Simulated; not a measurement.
A first try at the orbital character of the bands of KSr3, space group Fm-3m, using the program through its Python package.

Input file `POSCAR`:
```text
KSr3
1.0
   0.00000000    4.89533100    4.89533100
   4.89533100    0.00000000    4.89533100
   4.89533100    4.89533100    0.00000000
K Sr
1 3
Direct
   0.00000000    0.00000000    0.00000000
   0.25000000    0.25000000    0.25000000
   0.75000000    0.75000000    0.75000000
   0.50000000    0.50000000    0.50000000
```

The script, `run_fatbands.py`:
```python
'''Orbital character of the bands of KSr3.'''

from pathlib import Path
import sys

import dft as az
from ase.io import read
import pandas as pd

FUNCTIONAL = 'PBEsol'
KMESH = (4, 4, 4)
CUTOFF = 420

atoms = read('POSCAR', format='vasp')
ksr3 = az.Crystal.from_ase(atoms)

points = {'K': (0.375, 0.375, 0.75), 'G': (0.0, 0.0, 0.0), 'L': (0.5, 0.5, 0.5), 'W': (0.5, 0.25, 0.75), 'X': (0.5, 0.0, 0.5)}
model = (
    ksr3.calculation()
    .functional(FUNCTIONAL)
    .kpoints(*KMESH, center='gamma')
    .basis(CUTOFF)
    .band_structure(list(points.values()), intervals=1)
    .fat_bands()
)
try:
    res = model.run(threads=1, backend='cpu')
except az.NonConvergedError as error:
    sys.exit(f'no convergence: {error}')
except az.RefusalError as error:
    sys.exit(f'input refused: {error}')
r = res.report
file = Path(res.write_results('results')) / 'fatbands.tsv'
names = file.read_text().splitlines()[0].lstrip('# ').split('\t')
table = pd.read_csv(file, sep='\t', comment='#', names=names)
near = table[table.e_minus_ef.abs() < 2]
for ik, label in enumerate(points):
    print(label)
    for _, row in near[near.ik == ik].iterrows():
        main = row[names[4:]].astype(float).nlargest(2)
        print(f'   band {int(row.band):3d} {row.e_minus_ef:7.3f} eV  ' + ', '.join(f'{k} {v:.2f}' for k, v in main.items()))
```

Output of `python run_fatbands.py`:
```text
input refused: YAML parse error: `scf.occupations.method` is required: fixed only where the cell keeps a band gap throughout the run, explicit beside scf.occupations.values (under evaluate: without them), else a smearing such as fermi_dirac (scf.occupations.width is optional; its entry in the input reference gives the default)
```

What is wrong, and how is it mended?

The fault: the occupations aren't stated. The correction:

```diff
--- before
+++ after
@@ -12,2 +12,4 @@
 CUTOFF = 420
+SMEARING = 'Fermi-Dirac'
+SIGMA = 0.05
 
@@ -22,2 +24,3 @@
     .basis(CUTOFF)
+    .occupations(SMEARING, width=SIGMA)
     .band_structure(list(points.values()), intervals=1)
```

After the fix:

`python run_fatbands.py` gives:
```text
K
   band  16  -1.631 eV  sr3_l0_5S 0.64, sr1_l0_5S 0.15
   band  17  -1.553 eV  sr1_l0_5S 0.47, sr2_l0_5S 0.47
   band  18  -1.233 eV  k0_l0_4S 0.46, sr3_l0_5S 0.16
   band  19  -0.491 eV  k0_l0_4S 0.40, sr1_l0_5S 0.13
   band  20   0.195 eV  k0_l1_3P 0.00, sr3_l1_4P 0.00
   band  21   0.723 eV  k0_l0_4S 0.00, sr1_l0_5S 0.00
   band  22   0.848 eV  sr1_l1_4P 0.00, sr2_l1_4P 0.00
   band  23   1.152 eV  k0_l1_3P 0.00, sr3_l1_4P 0.00
G
   band  17   0.118 eV  k0_l0_3S 0.00, k0_l0_4S 0.00
   band  18   0.118 eV  k0_l0_3S 0.00, k0_l0_4S 0.00
   band  19   0.366 eV  k0_l1_3P 0.00, sr3_l1_4P 0.00
   band  20   0.366 eV  k0_l1_3P 0.00, sr3_l1_4P 0.00
   band  21   0.366 eV  k0_l1_3P 0.00, sr3_l1_4P 0.00
   band  22   0.526 eV  sr1_l1_4P 0.00, sr2_l1_4P 0.00
   band  23   0.526 eV  sr1_l1_4P 0.00, sr2_l1_4P 0.00
L
   band  17  -1.857 eV  k0_l0_4S 0.43, sr1_l0_5S 0.27
   band  18   0.214 eV  k0_l1_3P 0.00, sr1_l1_4P 0.00
   band  19   0.214 eV  k0_l1_3P 0.00, sr1_l1_4P 0.00
   band  20   0.356 eV  sr3_l1_4P 0.00, sr1_l1_4P 0.00
   band  21   0.356 eV  sr3_l1_4P 0.00, sr1_l1_4P 0.00
   band  22   0.379 eV  sr3_l0_5S 0.30, sr1_l0_5S 0.16
   band  23   1.079 eV  k0_l1_3P 0.00, sr1_l1_4P 0.00
W
   band  16  -1.452 eV  sr3_l0_5S 0.94, sr1_l1_4P 0.00
   band  17  -1.392 eV  sr1_l0_5S 0.46, sr2_l0_5S 0.46
   band  18  -1.392 eV  sr1_l0_5S 0.46, sr2_l0_5S 0.46
   band  19  -0.890 eV  k0_l0_4S 0.89, sr1_l1_4P 0.00
   band  20   0.667 eV  sr1_l0_5S 0.00, sr2_l0_5S 0.00
   band  21   0.667 eV  sr1_l0_5S 0.00, sr2_l0_5S 0.00
   band  22   0.818 eV  sr3_l0_5S 0.00, k0_l1_3P 0.00
   band  23   0.821 eV  k0_l0_4S 0.00, sr3_l1_4P 0.00
X
   band  16  -1.746 eV  sr1_l0_5S 0.47, sr2_l0_5S 0.47
   band  17  -1.572 eV  sr3_l0_5S 0.72, k0_l0_4S 0.23
   band  18  -0.876 eV  sr1_l0_5S 0.41, sr2_l0_5S 0.41
   band  19  -0.618 eV  k0_l0_4S 0.60, sr3_l0_5S 0.17
   band  20   0.222 eV  k0_l1_3P 0.00, sr3_l1_4P 0.00
   band  21   0.222 eV  k0_l1_3P 0.00, sr3_l1_4P 0.00
   band  22   1.109 eV  k0_l0_3S 0.00, k0_l0_4S 0.00
   band  23   1.227 eV  sr1_l1_4P 0.00, sr2_l1_4P 0.00
```

What to keep in mind:
- The computed bands are complete only to about 0.5 eV above the Fermi level.
- The mesh is modest for a metal, so energies can be off by several to tens of meV an atom and pressures by half a GPa or more; differences at equal mesh fare better.
- The structure comes from a database of computed cells and needn't be a stable or known phase.
- Levels are Kohn-Sham eigenvalues on this mesh, without spin-orbit coupling.
- Energies are less the Fermi level and bands count from 0. Only the largest channels are printed, equivalent atoms hold more, and in degenerate sets the split between sites is arbitrary; shells that the potentials lack have no channel.
- Hardware and time: 4.3 s on 1 thread of Arm Neoverse V1, on a shared host, peak memory 0.56 GiB.

(Lines on the test bed's own set-up are left out of the output.)
